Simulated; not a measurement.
Crystal: TePb2S.

```
CELL_PARAMETERS angstrom
2.22198 1.28286 7.25989
-2.22198 1.28286 7.25989
0.00000 -2.56572 7.25989
ATOMIC_POSITIONS crystal
Pb 0.25829 0.25829 0.25829
Pb 0.74171 0.74171 0.74171
Te 0.50000 0.50000 0.50000
S 0.00000 0.00000 0.00000
```

The cell comes from a database or a generator and needn't be the stable form of this composition.

Base run:

```yaml
Program: an electronic-structure code
Functional: PBEsol
Potentials_or_basis: all-electron LAPW, scalar-relativistic
Cutoff: 176 eV
Density_cutoff: 704 eV
Basis_error_allowed: 0.001 eV/atom
k_mesh: 7 × 7 × 7
Occupations: fermi-dirac, width 0.05 eV
Spin: no spin polarisation
```

Its results: band gap on the k mesh 0.67 eV, direct; pressure -2.6 GPa; largest force 0.039 eV/Å.

Question: The run is repeated on the same cell with these changes: functional from PBEsol to LDA; basis error allowed from 0.001 eV/atom to 0.002 eV/atom. What comes out?

Answer: Band gap on the k mesh 0.64 eV, direct; pressure -4.0 GPa; largest force 0.034 eV/Å.

Caveats: spin-orbit coupling is left out, which as a rule narrows the gap of such compounds by several tenths of an eV; an odd mesh through Γ misses points on the zone boundary, where band edges often lie (some runs).

Not every run made on this cell is shown here.

Wall times with 4 atoms in the input: PBEsol single point, 24 s; LDA band structure, 25 s. They ran on 2 threads of Arm Neoverse V2. Launch command: `dft run input.yaml --threads 2 --pin off --max-ram 8192MiB --backend cpu --events-out ev --progress --plain --runs-dir out`. The times give a sense of scale, and aren't a controlled comparison. The hosts were shared, and the program was a development build.
